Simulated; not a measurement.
# Nb5Sb4: a trial structure relaxed, part 2 of 4

Aim: relax Nb5Sb4 from this start, structure reported for this formula (I4/m, No. 87), and see where it ends.

DFT PBE, scalar-relativistic, plane waves, PAW.

## (3) Rough relaxation on the coarse mesh

File input.yaml:

```yaml
crystal:
  lattice:
    - [-5.157, 5.157, 1.7783]
    - [5.157, -5.157, 1.7783]
    - [5.157, 5.157, -1.7783]
  atoms:
    - { symbol: Nb, position: [0.62, 0.31, 0.93] }
    - { symbol: Nb, position: [0.69, 0.62, 0.31] }
    - { symbol: Nb, position: [0.38, 0.69, 0.07] }
    - { symbol: Nb, position: [0.31, 0.38, 0.69] }
    - { symbol: Nb, position: [0.0, 0.0, 0.0] }
    - { symbol: Sb, position: [0.72, 0.06, 0.78] }
    - { symbol: Sb, position: [0.94, 0.72, 0.66] }
    - { symbol: Sb, position: [0.28, 0.94, 0.22] }
    - { symbol: Sb, position: [0.06, 0.28, 0.34] }
basis:
  ecutwfc: 420
kpoints:
  mp_grid: { grid: [6, 6, 6] }
hamiltonian:
  xc: pbe
scf:
  occupations: { method: gaussian, width: 0.1 }
  lower_state_search: "off"
output:
  forces: true
  stress: true
  eigenvalues: true
relax:
  adjacent_minimum: "off"
  f_tol: 0.04
  max_steps: 70
  cell: { stress_tol: 0.4 }
```

On the command line:

```sh
$ dft run input.yaml --threads 4 --pin off --max-ram 10240MiB --backend cpu --events-out ev --progress --plain --runs-dir out
```

The program printed:

```text
Warning: RAYON_NUM_THREADS=4 ignored (pool sized by the plan → 4); use --threads N
basis.fft_grid_basis auto: the FFT boxes are laid along the combinations [[1, 1, 0], [0, 1, 0], [0, 0, 1]] of the cell's own vectors, 3.557, 7.507 and 7.507 Å long. The dense box has 24×54×54 points. Along the cell's own vectors, as sized, it would have 54×54×54, 2.25 times as many. Of the 8 symmetry operations that the crystal satisfies within crystal.symmetry.tolerance (time reversal apart; of a slab, those that keep its plane) the dense box along the cell's own vectors carries 8, and the one as laid loses 6 of those. basis.fft_grid_basis: typed keeps the cell's own vectors: state it where this run's energies or levels are differenced outside the engine with another run's, or held beside a run that keeps those vectors.
Engine: dft, x86_64-unknown-linux-gnu
Pseudopotentials: kind: paw
Pseudopotential: Nb, paw, valence charge 13, recommended cutoff 420 eV (normal), Nb.paw
Pseudopotential: Sb, paw, valence charge 15, recommended cutoff 420 eV (normal), Sb.paw
Functional definition: PBE
  parameter kappa = 0.804
  parameter beta = 0.06672455060314922
  exchange = pbe_x(kappa = kappa, mu = beta*pi^2/3)
  correlation = pbe_c(beta = beta)
Crystal: 9 atoms, lattice volume = 189.173 Å³
Basis set: ecut = 420 eV, 3693 PW (Γ), FFT grids on a1+a2, a2, a3, exchange–correlation on 48×108×108 points (8 copies of the dense FFT grid, shifted against one another)
Bands: 75, of which v1, the nominal top of the filled ones, is band 63 counted from 1 (62 counted from 0)
Symmetry: 8 space group operations
Space group: I4/m (ITA 87), of the structure as read, at distance tolerance 5.7e-5 Å
k-points: 36 of 216
Non-local potential: Nb, projectors of the file, l = 0: 3, l = 1: 2, l = 2: 2, l = 3: 1
Non-local potential: Sb, projectors of the file, l = 0: 2, l = 1: 2, l = 2: 2, l = 3: 2
PAW form: soft (Blöchl's): semilocal exchange-correlation on the pseudo side does not see the compensation charge
PAW one-centre angular grid: Nb, 590 points (default); XC on 64 Gauss nodes
PAW one-centre angular grid: Sb, 590 points (default); XC on 64 Gauss nodes
Initial density: superposition of atomic densities (neutral atoms: chi_scale 0, normalization atom), corrected by the library's trained network
Initial wavefunctions: pseudopotential atomic-orbital guess
Functional: x = pbe(κ = 0.804, μ = 0.2195149727645171), c = pbe(β = 0.06672455060314922)
SCF iter   1: F=—  HF=-48701.520902 eV  |F-HF|=—  |Δ(HF+E_count)|=         —  Δρ=2.86e-3  dr2=1.63e-2  ethr=1.77e-3  ⟨swp⟩=6.0  Hψ=10569  notcnv=0
preconditioner: auto → LDOS  [metal: Δε(μ)=0.035 eV  Ē_g=5.744 eV  σ=0.100 eV  W_gap=0.19  n_scr=56 (ndim 8)  ℏωp=18.1 eV  f_vac=0.019  D(μ)=4.65/eV (n_scr^D=28)  β→1.0]
SCF iter   2: F=—  HF=-48701.522324 eV  |F-HF|=—  |Δ(HF+E_count)|=   1.42e-3  Δρ=1.02e-3  dr2=3.36e-3  ethr=1.30e-5  ⟨swp⟩=2.2  Hψ=4928  notcnv=0
SCF iter   3: F=—  HF=-48701.521802 eV  |F-HF|=—  |Δ(HF+E_count)|=   5.22e-4  Δρ=3.54e-4  dr2=3.36e-4  ethr=2.69e-6  ⟨swp⟩=2.0  Hψ=4084  notcnv=0
SCF iter   4: F=—  HF=-48701.521730 eV  |F-HF|=—  |Δ(HF+E_count)|=   7.24e-5  Δρ=8.20e-5  dr2=2.19e-5  ethr=2.69e-7  ⟨swp⟩=2.0  Hψ=4036  notcnv=0
SCF iter   5: F=—  HF=-48701.521958 eV  |F-HF|=—  |Δ(HF+E_count)|=   2.28e-4  Δρ=2.23e-5  dr2=1.91e-6  ethr=1.75e-8  ⟨swp⟩=2.0  Hψ=4061  notcnv=0
SCF iter   6: F=-48701.521958 eV  HF=-48701.521958 eV  |F-HF|=2.27e-8  |Δ(HF+E_count)|=   8.77e-8  Δρ=6.45e-6  dr2=5.06e-8  ethr=8.00e-11  ⟨swp⟩=9.1  Hψ=12739  notcnv=0
SCF 1 converged in 6 iterations: F = -48701.521958 eV  dr2 = 5.06e-8
relax step   1: F+E_penalty+E_count = -48701.52195804 eV  Δ(F+E_penalty+E_count) = +0.000e0 eV  max|allowed force component| = 1.557e0 eV/Å  Δτ_max = 0.0000 Å  P = +9.075 GPa  Ω = 189.173 Å³  (6 SCF iters, dr2 threshold 1.00e-7 eV, accepted)
Crystal: 9 atoms, lattice volume = 207.373 Å³
Basis set: ecut = 420 eV, 4031 PW (Γ), FFT grids on a1+a2, a2, a3, exchange–correlation on 48×108×108 points (8 copies of the dense FFT grid, shifted against one another)
Initial density: handed on by an earlier stage of this run
Initial wavefunctions: those handed on with the density
iter 1 solved again at ethr=6.09e-4 eV; its pass at ethr=3.10e-3 eV (dr2=7.61e-1 eV) is discarded
SCF iter   1: F=—  HF=-48701.674784 eV  |F-HF|=—  |Δ(HF+E_count)|=         —  Δρ=1.16e-2  dr2=7.77e-1  ethr=6.09e-4  ⟨swp⟩=1.0  Hψ=13767  notcnv=0
preconditioner: auto → Kerker (q_TF=auto, 2.508 Å⁻¹)  [metal: Δε(μ)=0.028 eV  Ē_g=5.231 eV  σ=0.100 eV  W_gap=0.15  n_scr=60 (ndim 8)  ℏωp=17.3 eV  f_vac=0.000  D(μ)=3.94/eV (n_scr^D=20)]
SCF iter   2: F=—  HF=-48701.626281 eV  |F-HF|=—  |Δ(HF+E_count)|=   4.85e-2  Δρ=6.47e-3  dr2=2.62e-1  ethr=6.09e-4  ⟨swp⟩=1.0  Hψ=2700  notcnv=0
SCF iter   3: F=—  HF=-48701.601822 eV  |F-HF|=—  |Δ(HF+E_count)|=   2.45e-2  Δρ=1.08e-3  dr2=5.42e-3  ethr=2.09e-4  ⟨swp⟩=2.1  Hψ=3373  notcnv=0  defer=1
SCF iter   4: F=—  HF=-48701.601153 eV  |F-HF|=—  |Δ(HF+E_count)|=   6.69e-4  Δρ=2.75e-4  dr2=7.27e-4  ethr=4.34e-6  ⟨swp⟩=2.1  Hψ=4348  notcnv=0  defer=1
SCF iter   5: F=—  HF=-48701.601335 eV  |F-HF|=—  |Δ(HF+E_count)|=   1.82e-4  Δρ=1.26e-4  dr2=1.07e-4  ethr=5.82e-7  ⟨swp⟩=2.1  Hψ=3199  notcnv=0  defer=1
SCF iter   6: F=—  HF=-48701.601326 eV  |F-HF|=—  |Δ(HF+E_count)|=   9.34e-6  Δρ=4.97e-5  dr2=1.29e-5  ethr=8.55e-8  ⟨swp⟩=2.2  Hψ=3699  notcnv=0  defer=1
SCF iter   7: F=—  HF=-48701.601325 eV  |F-HF|=—  |Δ(HF+E_count)|=   1.28e-6  Δρ=1.99e-5  dr2=2.44e-6  ethr=1.03e-8  ⟨swp⟩=2.1  Hψ=4190  notcnv=0  defer=1
SCF iter   8: F=-48701.601324 eV  HF=-48701.601324 eV  |F-HF|=5.13e-8  |Δ(HF+E_count)|=   1.76e-7  Δρ=5.98e-6  dr2=1.71e-7  ethr=7.20e-10  ⟨swp⟩=7.7  Hψ=10284  notcnv=0
SCF 2 converged in 8 iterations: F = -48701.601324 eV  dr2 = 1.71e-7
relax step   2: F+E_penalty+E_count = -48701.60132430 eV  Δ(F+E_penalty+E_count) = -7.937e-2 eV  max|allowed force component| = 1.005e0 eV/Å  Δτ_max = 0.1982 Å  P = -8.617 GPa  Ω = 207.373 Å³  energy of the carried Pulay correction = -4.562e-3 eV  (8 SCF iters, dr2 threshold 9.00e-7 eV, accepted)
Crystal: 9 atoms, lattice volume = 190.595 Å³
Basis set: ecut = 420 eV, 3741 PW (Γ), FFT grids on a1+a2, a2, a3, exchange–correlation on 48×108×108 points (8 copies of the dense FFT grid, shifted against one another)
iter 1 solved again at ethr=5.38e-4 eV; its pass at ethr=3.10e-3 eV (dr2=6.73e-1 eV) is discarded
SCF iter   1: F=—  HF=-48702.179740 eV  |F-HF|=—  |Δ(HF+E_count)|=         —  Δρ=7.87e-3  dr2=6.79e-1  ethr=5.38e-4  ⟨swp⟩=1.0  Hψ=12716  notcnv=0
preconditioner: auto → Kerker (q_TF=auto, 2.543 Å⁻¹)  [metal: Δε(μ)=0.048 eV  Ē_g=5.485 eV  σ=0.100 eV  W_gap=0.26  n_scr=56 (ndim 8)  ℏωp=18.0 eV  f_vac=0.000  D(μ)=3.23/eV (n_scr^D=12)]
SCF iter   2: F=—  HF=-48702.125682 eV  |F-HF|=—  |Δ(HF+E_count)|=   5.41e-2  Δρ=4.67e-3  dr2=2.83e-1  ethr=5.38e-4  ⟨swp⟩=1.0  Hψ=2700  notcnv=0
SCF iter   3: F=—  HF=-48702.087517 eV  |F-HF|=—  |Δ(HF+E_count)|=   3.82e-2  Δρ=1.07e-3  dr2=9.66e-3  ethr=2.26e-4  ⟨swp⟩=2.1  Hψ=3577  notcnv=0
SCF iter   4: F=—  HF=-48702.085970 eV  |F-HF|=—  |Δ(HF+E_count)|=   1.55e-3  Δρ=4.37e-4  dr2=1.13e-3  ethr=7.73e-6  ⟨swp⟩=2.0  Hψ=3348  notcnv=0
SCF iter   5: F=—  HF=-48702.085843 eV  |F-HF|=—  |Δ(HF+E_count)|=   1.26e-4  Δρ=1.66e-4  dr2=1.45e-4  ethr=9.01e-7  ⟨swp⟩=2.0  Hψ=3394  notcnv=0
SCF iter   6: F=—  HF=-48702.086069 eV  |F-HF|=—  |Δ(HF+E_count)|=   2.26e-4  Δρ=4.97e-5  dr2=1.01e-5  ethr=1.16e-7  ⟨swp⟩=2.0  Hψ=3499  notcnv=0
SCF iter   7: F=-48702.086069 eV  HF=-48702.086070 eV  |F-HF|=2.63e-7  |Δ(HF+E_count)|=   7.07e-7  Δρ=1.78e-5  dr2=8.21e-7  ethr=7.20e-10  ⟨swp⟩=5.8  Hψ=11813  notcnv=0
SCF 3 converged in 7 iterations: F = -48702.086069 eV  dr2 = 8.21e-7
relax step   3: F+E_penalty+E_count = -48702.08606944 eV  Δ(F+E_penalty+E_count) = -4.847e-1 eV  max|allowed force component| = 3.753e-1 eV/Å  Δτ_max = 0.0559 Å  P = +0.420 GPa  Ω = 190.595 Å³  energy of the carried Pulay correction = -3.722e-4 eV  (7 SCF iters, dr2 threshold 9.00e-7 eV, accepted)
[... 12 lines left out ...]
relax step   4: F+E_penalty+E_count = -48702.12336282 eV  Δ(F+E_penalty+E_count) = -3.729e-2 eV  max|allowed force component| = 2.000e-1 eV/Å  Δτ_max = 0.0971 Å  P = +0.316 GPa  Ω = 194.832 Å³  energy of the carried Pulay correction = -1.465e-3 eV  (7 SCF iters, dr2 threshold 9.00e-7 eV, accepted)
[... 12 lines left out ...]
relax step   5: F+E_penalty+E_count = -48702.13576859 eV  Δ(F+E_penalty+E_count) = -1.241e-2 eV  max|allowed force component| = 3.883e-2 eV/Å  Δτ_max = 0.0396 Å  P = -0.176 GPa  Ω = 194.106 Å³  energy of the carried Pulay correction = -1.279e-3 eV  (7 SCF iters, dr2 threshold 9.00e-7 eV, accepted)
[... 11 lines left out ...]
relax step   6: F+E_penalty+E_count = -48702.13995365 eV  Δ(F+E_penalty+E_count) = -4.185e-3 eV  max|allowed force component| = 5.493e-3 eV/Å  Δτ_max = 0.0084 Å  P = -0.011 GPa  Ω = 193.696 Å³  energy of the carried Pulay correction = -1.174e-3 eV  (6 SCF iters, dr2 threshold 9.00e-7 eV, accepted)
Initial wavefunctions: pseudopotential atomic-orbital guess (no wavefunctions were taken with the density)
iter 1 solved again at ethr=5.37e-8 eV; its pass at ethr=3.10e-3 eV (dr2=6.72e-5 eV) is discarded
SCF iter   1: F=—  HF=-48702.140774 eV  |F-HF|=—  |Δ(HF+E_count)|=         —  Δρ=4.17e-5  dr2=3.57e-7  ethr=5.37e-8  ⟨swp⟩=3.8  Hψ=17679  notcnv=0
preconditioner: auto → Kerker (q_TF=auto, 2.536 Å⁻¹)  [metal: Δε(μ)=0.033 eV  Ē_g=5.510 eV  σ=0.100 eV  W_gap=0.18  n_scr=56 (ndim 8)  ℏωp=17.9 eV  f_vac=0.001  D(μ)=3.05/eV (n_scr^D=8)]
SCF iter   2: F=—  HF=-48702.141013 eV  |F-HF|=—  |Δ(HF+E_count)|=   2.38e-4  Δρ=2.16e-5  dr2=1.26e-7  ethr=2.86e-10  ⟨swp⟩=2.0  Hψ=4079  notcnv=0
SCF iter   3: F=—  HF=-48702.141015 eV  |F-HF|=—  |Δ(HF+E_count)|=   2.29e-6  Δρ=1.58e-6  dr2=1.79e-8  ethr=1.00e-10  ⟨swp⟩=2.2  Hψ=4726  notcnv=0
iter 4 did not close the SCF: its close was put off for the readings that it lacked (scf_convergence_deferred on its scf_iter line)
SCF iter   4: F=-48702.141015 eV  HF=-48702.141015 eV  |F-HF|=1.27e-9  |Δ(HF+E_count)|=  2.33e-10  Δρ=7.02e-7  dr2=3.58e-9  ethr=1.44e-11  ⟨swp⟩=2.0  Hψ=3304  notcnv=0
iter 5 did not close the SCF: its close was put off for the readings that it lacked (scf_convergence_deferred on its scf_iter line)
SCF iter   5: F=-48702.141015 eV  HF=-48702.141015 eV  |F-HF|=2.91e-11  |Δ(HF+E_count)|=  2.33e-10  Δρ=1.63e-7  dr2=8.44e-11  ethr=2.86e-12  ⟨swp⟩=2.0  Hψ=3496  notcnv=0
SCF iter   6: F=-48702.141015 eV  HF=-48702.141015 eV  |F-HF|=0.00e0  |Δ(HF+E_count)|=    0.00e0  Δρ=5.09e-8  dr2=1.23e-11  ethr=1.00e-12  ⟨swp⟩=2.2  Hψ=6139  notcnv=0
SCF 7 converged in 6 iterations: F = -48702.141015 eV  dr2 = 1.23e-11
relax step   7: F+E_penalty+E_count = -48702.14101508 eV  Δ(F+E_penalty+E_count) = -1.061e-3 eV  max|allowed force component| = 5.504e-3 eV/Å  Δτ_max = 0.0000 Å  P = -0.016 GPa  Ω = 193.696 Å³  stress off target by 3.54e-2 GPa  SCF on the basis re-selected at this cell (its energy is not comparable with the rows above)  (6 SCF iters)
basis re-selected at this cell: Δ(F+E_penalty+E_count) = -1.061e-3 eV, ΔP = -0.005 GPa vs the last step (what re-selecting the basis moved, of the pressure what is left beyond the Pulay correction that the steps carried, after the strain that the cell walked since its last selection, with what the two solves' SCF thresholds leave and, on support functions, any second-order correction that the steps lacked; it is no measure of the basis error at this ecutwfc). This SCF's stress stands 3.54e-2 GPa from its target on what of the cell is left free (relax.cell.stress_tol is 4.00e-1 GPa) and its largest allowed force component is 5.50e-3 eV/Å (relax.f_tol is 4.00e-2 eV/Å): within both
SCF converged after 6 iterations
Free energy (F): -48702.141015 eV
Harris-Foulkes:  -48702.141015 eV  (|F-HF|=0.00e0)
Internal energy: -48702.125758 eV  (E = F + TS)
E sigma→0 (E₀):  -48702.133386 eV
Entropy (-TS):   -0.015257 eV (-1.695 meV/atom)
Fermi energy:    14.768756 eV
--- Per-component energies (eV) ---
  E_band       = -940.551189
  E_kinetic    = 2801.093252
  E_local      = -9851.939107  (includes V_loc(G=0)·N_el)
  E_nonlocal   = 2054.579857
  E_hartree    = 4017.726220
  E_xc         = -1432.580180
  E_vxc        = -1451.895658  (∫ρ·V_xc dr)
  E_paw        = -33675.963076  (= ΣΔE_a)
  E_vpaw       = -2527.841866  (= ΣTr[D̂ρ^β])
  E_aug_tail   = 0.000030  (compensation charges beyond the density's cutoff)
  E_ewald      = -12615.042753
  E_smearing   = -0.015257  (= −TS)
  E_closure    = 0.000000  (closes the sum)
  Σ components = -48702.141015   (vs F -48702.141015, Δ=0.00e0)
--- Forces (eV/Å), atoms counted from 1 ---
  atom   1  Nb     0.00475598    -0.00313210    -0.00000000
  atom   2  Nb    -0.00313210    -0.00475598     0.00000000
  atom   3  Nb    -0.00475598     0.00313210     0.00000000
  atom   4  Nb     0.00313210     0.00475598    -0.00000000
  atom   5  Nb     0.00000000     0.00000000    -0.00000000
  atom   6  Sb     0.00550416    -0.00406920     0.00000000
  atom   7  Sb    -0.00406920    -0.00550416    -0.00000000
  atom   8  Sb    -0.00550416     0.00406920    -0.00000000
  atom   9  Sb     0.00406920     0.00550416     0.00000000
  max |Σ_I F_I| component: 1.30e-17 eV/Å
--- Stress (GPa, compression-positive) ---
       -0.035447       0.000000      -0.000000
       -0.000000      -0.035447       0.000000
       -0.000000       0.000000       0.023287
  P = ⅓ Tr σ = -0.0159 GPa (-0.159 kbar)
--- Band table (eV; the first three rows and the last of 36) ---
  k-point 0: bands = ["-40.1270", "-40.0916", "-40.0844", "-40.0844", "-39.8828", "-16.3918", "-16.3918", "-16.3632", "-16.2653", "-16.2310", "-16.2282", "-16.2217", "-16.2217", "-16.1818", "-16.1818", "-16.1292", "-16.1224", "-15.7824", "-15.7824", "-15.7342", "-13.9219", "-13.9215", "-13.9198", "-13.9176", "-13.9176", "-13.9153", "-13.9153", "-13.9013", "-13.8786", "-13.8758", "-13.8694", "-13.8694", "-13.8594", "-13.8594", "-13.8548", "-13.8516", "-13.8514", "-13.8514", "-13.8426", "-13.8342", "3.3833", "4.8998", "4.8998", "5.7698", "9.3440", "9.5536", "10.2015", "10.2015", "11.7215", "12.5928", "12.7187", "12.9842", "12.9842", "13.1911", "13.2592", "13.2592", "13.4569", "13.7364", "13.7850", "13.7850", "14.3498", "14.3498", "14.9168", "15.3242", "15.8323", "16.0950", "16.2427", "16.8234", "16.9916", "17.0759", "17.0977", "17.0977", "17.3203", "17.3203", "18.1688"]
  k-point 1: bands = ["-40.1258", "-40.0936", "-40.0844", "-40.0838", "-39.8826", "-16.4077", "-16.3906", "-16.3575", "-16.2679", "-16.2377", "-16.2326", "-16.2221", "-16.2145", "-16.1819", "-16.1727", "-16.1240", "-16.1096", "-15.7929", "-15.7824", "-15.7350", "-13.9220", "-13.9214", "-13.9201", "-13.9175", "-13.9171", "-13.9154", "-13.9133", "-13.9007", "-13.8787", "-13.8762", "-13.8703", "-13.8670", "-13.8614", "-13.8597", "-13.8552", "-13.8536", "-13.8520", "-13.8490", "-13.8431", "-13.8348", "3.4545", "4.7496", "4.9451", "5.7221", "9.3713", "9.6827", "10.1453", "10.4001", "11.7079", "12.4809", "12.7407", "12.8328", "13.0883", "13.1440", "13.2234", "13.3089", "13.3213", "13.4934", "13.8707", "14.1854", "14.2177", "14.4249", "15.0534", "15.3921", "15.7395", "15.9441", "16.2036", "16.4639", "16.7765", "16.8418", "17.1364", "17.2685", "17.2762", "17.4002", "18.1766"]
  k-point 2: bands = ["-40.1231", "-40.0974", "-40.0844", "-40.0830", "-39.8823", "-16.4285", "-16.3874", "-16.3584", "-16.2684", "-16.2475", "-16.2334", "-16.2230", "-16.2101", "-16.1820", "-16.1561", "-16.1291", "-16.0689", "-15.8173", "-15.7824", "-15.7367", "-13.9228", "-13.9205", "-13.9202", "-13.9173", "-13.9165", "-13.9158", "-13.9085", "-13.8999", "-13.8777", "-13.8762", "-13.8726", "-13.8663", "-13.8621", "-13.8605", "-13.8557", "-13.8543", "-13.8532", "-13.8480", "-13.8443", "-13.8360", "3.6570", "4.4089", "5.0653", "5.5854", "9.3927", "9.9349", "10.2000", "10.7983", "11.6676", "12.2585", "12.3785", "12.8193", "12.9318", "13.1138", "13.1525", "13.3439", "13.4481", "13.5458", "13.9593", "14.0506", "14.4984", "14.6530", "15.2182", "15.4613", "15.5104", "15.7639", "15.9216", "16.0801", "16.5369", "16.8091", "17.0116", "17.1644", "17.3006", "17.4650", "17.9566"]
  k-point 35: bands = ["-40.1130", "-40.0996", "-40.0996", "-40.0766", "-39.8814", "-16.4321", "-16.4321", "-16.3520", "-16.2671", "-16.2671", "-16.2636", "-16.2300", "-16.1759", "-16.1355", "-16.1355", "-16.1185", "-16.0144", "-15.8324", "-15.8324", "-15.7412", "-13.9261", "-13.9178", "-13.9178", "-13.9163", "-13.9111", "-13.9068", "-13.9068", "-13.9067", "-13.8752", "-13.8711", "-13.8699", "-13.8699", "-13.8692", "-13.8607", "-13.8586", "-13.8576", "-13.8576", "-13.8440", "-13.8429", "-13.8429", "4.3312", "4.4962", "4.4962", "4.9328", "10.0656", "10.1873", "11.0972", "11.3488", "11.3488", "11.9172", "12.0649", "12.0649", "12.7083", "13.1158", "13.1158", "13.1676", "13.3611", "13.8641", "13.8641", "14.5432", "14.8733", "14.9136", "14.9136", "15.2786", "15.4961", "15.4961", "15.5616", "15.7003", "15.9230", "16.5125", "16.5884", "16.8357", "17.0160", "17.0160", "17.9724"]
--- Relaxed structure (6 steps of the walk, 6 accepted, 1 SCFs on fresh bases) ---
  F+E_penalty+E_count = -48702.14101508 eV   max|allowed force component| = 5.504e-3 eV/Å   (the final SCF, on the basis selected at the relaxed cell)
  cell:  # Å, volume = 193.6960 Å³
    - [-5.208442960300254, 5.208442960300254, 1.785026898749773]
    - [5.208442960300254, -5.208442960300254, 1.785026898749773]
    - [5.208442960300254, 5.208442960300254, -1.785026898749773]
  atoms:
    - { symbol: Nb, position: [0.6281294514405795, 0.3114384712166642, 0.9395679226572439] }
    - { symbol: Nb, position: [0.6885615287833355, 0.6281294514405796, 0.3166909802239153] }
    - { symbol: Nb, position: [0.37187054855942026, 0.6885615287833355, 0.06043207734275596] }
    - { symbol: Nb, position: [0.3114384712166643, 0.3718705485594203, 0.6833090197760845] }
    - { symbol: Nb, position: [2.24254860833405e-19, -1.1212743041669954e-19, 1.1212743041670544e-19] }
    - { symbol: Sb, position: [0.7071098146990769, 0.05306068581930098, 0.760170500518378] }
    - { symbol: Sb, position: [0.9469393141806987, 0.7071098146990769, 0.6540491288797758] }
    - { symbol: Sb, position: [0.2928901853009229, 0.9469393141806988, 0.2398294994816218] }
    - { symbol: Sb, position: [0.053060685819301, 0.29289018530092287, 0.3459508711202239] }
```

Run time: 28 s. Hardware: 4 threads of Intel Xeon 6975P-C (Granite Rapids), shared host; peak memory 0.9 GiB.

Relaxation path:

| step | energy from step 1 (eV/cell) | largest force component (eV/Å) | pressure (GPa) | volume (Å³) |
| --- | --- | --- | --- | --- |
| 1 | 0.0000 | 1.5574 | 9.08 | 189.17 |
| 2 | -0.0794 | 1.0047 | -8.62 | 207.37 |
| 3 | -0.5641 | 0.3753 | 0.42 | 190.60 |
| 4 | -0.6014 | 0.2000 | 0.32 | 194.83 |
| 5 | -0.6138 | 0.0388 | -0.18 | 194.11 |
| 6 | -0.6180 | 0.0055 | -0.01 | 193.70 |
| 7 | -0.6191 | 0.0055 | -0.02 | 193.70 |

Step 1 is the start. Step 7 repeats the geometry before it on a plane-wave basis chosen anew for that cell, so its energy need not be comparable with the rows above.

Lengths and angles in the start's conventional setting:

|  | before | after | change |
| --- | --- | --- | --- |
| a (Å) | 10.314 | 10.417 | +1.0 % |
| b (Å) | 10.314 | 10.417 | +1.0 % |
| c (Å) | 3.557 | 3.570 | +0.4 % |
| volume (Å³/atom) | 21.02 | 21.52 | +2.4 % |
| shortest distance (Å) | 2.733 | 2.814 | +3.0 % |
| space group (0.01 Å) | I4/m | I4/m | same |

The run keeps the 8 symmetry operations of the start, so it could not have lowered the symmetry.

(Continued in part 3 of 4.)
